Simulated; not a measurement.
# C2H4AlNO: inputs that go wrong

Aim: try 3 inputs for C2H4AlNO as typed, read how each ends, and find what has to change.

The runs use an electronic-structure code, Gaussian basis; the settings change from run to run.

## Step 1: The molecule

An earlier PBE0-D4 in a triple-zeta def2 set relaxation fixed the geometry.

SMILES `N=C=C[O][AlH2]`, 9 atoms, charge 0, spin multiplicity 1.

Atoms are counted from 1 here; the program's logs count them from 0.

Bond lengths: N1–C2 1.226 Å, N1–H6 1.022 Å, C2–C3 1.313 Å, C3–O4 1.357 Å, C3–H7 1.085 Å, O4–Al5 1.700 Å, Al5–H8 1.581 Å, Al5–H9 1.574 Å. Angles: C2–N1–H6 114.4°, N1–C2–C3 172.4°, C2–C3–O4 124.7°, C2–C3–H7 119.0°, O4–C3–H7 116.3°, C3–O4–Al5 135.3°, O4–Al5–H8 118.7°, O4–Al5–H9 114.9°, H8–Al5–H9 126.4°.

## Step 2: Input 1

Input file in.yaml:

```yaml
crystal:
  periodic: [false, false, false]
  atoms:
    - {symbol: N, position_ang: [0.490492, 2.141569, -0.964151]}
    - {symbol: C, position_ang: [0.700463, 0.946123, -0.793676]}
    - {symbol: C, position_ang: [1.052988, -0.285550, -0.503990]}
    - {symbol: O, position_ang: [0.517037, -1.027277, 0.497902]}
    - {symbol: Al, position_ang: [-0.996164, -1.102070, 1.269056]}
    - {symbol: H, position_ang: [-0.256789, 2.348795, -1.629469]}
    - {symbol: H, position_ang: [1.826126, -0.763847, -1.095363]}
    - {symbol: H, position_ang: [-2.174534, -0.203312, 0.719348]}
    - {symbol: H, position_ang: [-1.071118, -2.100631, 2.483343]}
basis:
  gaussian: {orbitals: x2c-TZVPPall, final_grid: {core_spheres: 1, valence_spheres: 1, degree: 5}}
hamiltonian: {xc: {name: r2SCAN}}
scf: {lower_state_search: off}
output: {forces: true}
```

Started as:

```
dft run in.yaml --threads 2 --pin off --events-out ev --progress --plain --max-ram 4352MiB
```

Output, shortened:

```text
Functional definition: r2SCAN
  name "r2SCAN"
  cite "Furness, Kaplan, Ning, Perdew & Sun, J. Phys. Chem. Lett. 11, 8208 (2020) doi:10.1021/acs.jpclett.0c02405"
  cite "Furness, Kaplan, Ning, Perdew & Sun, J. Phys. Chem. Lett. 11, 9248 (2020) doi:10.1021/acs.jpclett.0c03077"
  parent r2scan
[...]
1169 factors; their error is unknown
[...]
a density is far from that of the atoms, so the factors are made again for it
1430 factors; integrals over basis functions are off by at most 1.4e-3 eV
mean field -12261.04599502 eV, -450.5851294815 hartree, gradient 2.9e-6 eV, S^2 0.000000; 0 other end points of the search recorded, 0 dependent functions left out
[...]
reference -12261.04603441 eV, -450.5851309290 hartree; 22, 22 occupied and 200, 200 virtual orbitals, 1430 factors
Total energy: -12261.04603441 eV, -450.5851309290 hartree
Relativity: scalar
Atom 0 at     0.490492     2.141569    -0.964151 Å, force    -1.356943   -36.370234     0.326828 eV/Å
Atom 1 at     0.700463     0.946123    -0.793676 Å, force     1.873079     1.811272     2.904698 eV/Å
Atom 2 at     1.052988    -0.285550    -0.503990 Å, force    -8.208001    25.144002    -2.107492 eV/Å
Atom 3 at     0.517037    -1.027277     0.497902 Å, force     3.415659     7.296835    -9.201054 eV/Å
Atom 4 at    -0.996164    -1.102070     1.269056 Å, force     2.701764     0.094277     0.235656 eV/Å
Atom 5 at    -0.256789     2.348795    -1.629469 Å, force     8.033478    -1.094031     5.179200 eV/Å
Atom 6 at     1.826126    -0.763847    -1.095363 Å, force    -6.695061     3.050209     3.832001 eV/Å
Atom 7 at    -2.174534    -0.203312     0.719348 Å, force     0.888748    -0.483905    -0.403168 eV/Å
Atom 8 at    -1.071118    -2.100631     2.483343 Å, force    -0.652722     0.551575    -0.766669 eV/Å
Dipole moment:    -0.153410    -0.054129    -0.322503 e Å
Checks for a lower state left out: stability, starts, cluster_reference, orbital_swaps, neighbouring_geometries, increment
```

It took 8.5 s on 2 threads of Arm Neoverse V2, shared host; peak memory 0.45 GiB.

What is wrong: The run converged, but a converged run isn't a right one. The integration grid is far too coarse. Its energy carries the error of the grid. Fix: drop final_grid and take the default grid.

## Step 3: Input 2

Input file in.yaml:

```yaml
crystal:
  periodic: [false, false, false]
  atoms:
    - {symbol: N, position_ang: [0.343344, 1.284942, -0.674906]}
    - {symbol: C, position_ang: [0.490324, 0.567674, -0.476206]}
    - {symbol: C, position_ang: [0.631793, -0.199885, -0.352793]}
    - {symbol: O, position_ang: [0.361926, -0.719094, 0.348531]}
    - {symbol: Al, position_ang: [-0.597698, -0.661242, 0.888339]}
    - {symbol: H, position_ang: [-0.179752, 1.644157, -1.140629]}
    - {symbol: H, position_ang: [1.278288, -0.534693, -0.657218]}
    - {symbol: H, position_ang: [-1.304720, -0.142319, 0.431609]}
    - {symbol: H, position_ang: [-0.749783, -1.470442, 1.490006]}
basis:
  gaussian: {orbitals: cc-pVDZ, fitting: {mean_field: cc-pVTZ-jkfit}, point_charges: [{charge: -1.00, position_ang: [5.025, -0.872, -0.255]}]}
magnetization: {spin_polarized: true, initial_magnetization: 2}
hamiltonian: {xc: {name: PBE0}, dispersion: d3bjatm}
```

Same command.

Output:

```text
Functional definition: PBE0
  name "PBE0"
  cite "Adamo & Barone, J. Chem. Phys. 110, 6158 (1999) doi:10.1063/1.478522"
  cite "Perdew, Burke & Ernzerhof, Phys. Rev. Lett. 77, 3865 (1996) doi:10.1103/PhysRevLett.77.3865"
  parent pbe
  parameter a = 0.25
  parameter kappa = 0.804
  parameter beta = 0.06672455060314922
  exchange = (1 - a)*pbe_x(kappa = kappa, mu = beta*pi^2/3) + a*exact_x
  correlation = pbe_c(beta = beta)
557 factors; integrals over basis functions are off by at most 6.5e-2 eV
mean field evaluation 1: about -12099.1094 eV, gradient 1.0e2 eV
mean field evaluation 2: about -11788.5100 eV, gradient 2.5e2 eV
mean field evaluation 4: about -12148.6701 eV, gradient 8.7e0 eV
mean field evaluation 8: about -12149.0403 eV, gradient 1.2e-1 eV
mean field evaluation 16: about -12149.0409 eV, gradient 1.5e-4 eV
mean field -12149.04090033 eV, -446.4690181713 hartree, gradient 4.9e-5 eV, S^2 2.004579; 0 other end points of the search recorded, 0 dependent functions left out
reference -12149.04093103 eV, -446.4690192998 hartree; 23, 21 occupied and 71, 73 virtual orbitals, 557 factors
Total energy: -12149.20340639 eV, -446.4749901590 hartree
```

It took 2.1 s on 2 threads of Arm Neoverse V2, shared host.

**Diagnosis.** The run converged, but a converged run isn't a right one. The geometry is squeezed well below its size. It also asks for charge 0 and multiplicity 3, another species or state than the molecule above. Its energy is no property of the relaxed molecule. Fix: use the relaxed coordinates, and remove the point charge, and set charge and spin to those of the species named.

## Step 4: Input 3

Input file in.yaml:

```yaml
crystal:
  periodic: [false, false, false]
  atoms:
    - {symbol: N, position_ang: [0.490492, 2.141569, -0.964151]}
    - {symbol: C, position_ang: [0.700463, 0.946123, -0.793676]}
    - {symbol: C, position_ang: [1.052988, -0.285550, -0.503990]}
    - {symbol: O, position_ang: [0.517037, -1.027277, 0.497902]}
    - {symbol: Al, position_ang: [-0.996164, -1.102070, 1.269056]}
    - {symbol: H, position_ang: [-0.256789, 2.348795, -1.629469]}
    - {symbol: H, position_ang: [1.826126, -0.763847, -1.095363]}
    - {symbol: H, position_ang: [-2.174534, -0.203312, 0.719348]}
    - {symbol: H, position_ang: [-1.071118, -2.100631, 2.483343]}
basis:
  gaussian: {orbitals: def2-SVP, nuclear_model: gaussian}
magnetization: {spin_polarized: true, initial_magnetization: 6}
hamiltonian: {xc: {name: HF}}
correlation: {method: rpa, electrons: outside_noble_gas}
```

Same command.

Output, shortened:

```text
Functional definition: HF
  name "HF"
  cite "Fock, Z. Phys. 61, 126 (1930) doi:10.1007/BF01340294"
  parent pbe
[...]
928 factors; integrals over basis functions are off by at most 1.0e-3 eV
[...]
mean field -12204.52481794 eV, -448.5080145354 hartree, gradient 2.1e-6 eV, S^2 12.055305; 21 other end points of the search recorded, 0 dependent functions left out
9 core orbitals not correlated: weight in the atoms' cores, before any rotation towards them, 1.000 or more for the frozen orbitals, at most 0.000 for the correlated occupied ones
reference -12204.52481794 eV, -448.5080145354 hartree; 16, 10 occupied and 69, 75 virtual orbitals, 928 factors
Total energy: -12222.25449555 eV, -449.1595681698 hartree
```

It took 9.5 s on 2 threads of Arm Neoverse V2, shared host.

Diagnosis: It ended without an error, which proves nothing about the input. The spin is set far too high for this molecule. It asks for 6 unpaired electrons; the ground state has 0. Its energy belongs to an excited spin state, not the ground state. Fix: set initial_magnetization back to that of the ground state.

## Step 5: Summary

```
input                level      ended                                           cause   time
    1  r2SCAN/x2c-TZVPPall  converged          the integration grid is far too coarse  8.5 s
    2         PBE0/cc-pVDZ  converged    the geometry is squeezed well below its size  2.1 s
    3         RPA/def2-SVP  converged  the spin is set far too high for this molecule  9.5 s
```

3 converged. The dangerous case is the input that converges on a wrong geometry, charge, spin, basis or grid: often only a look at the input shows it.
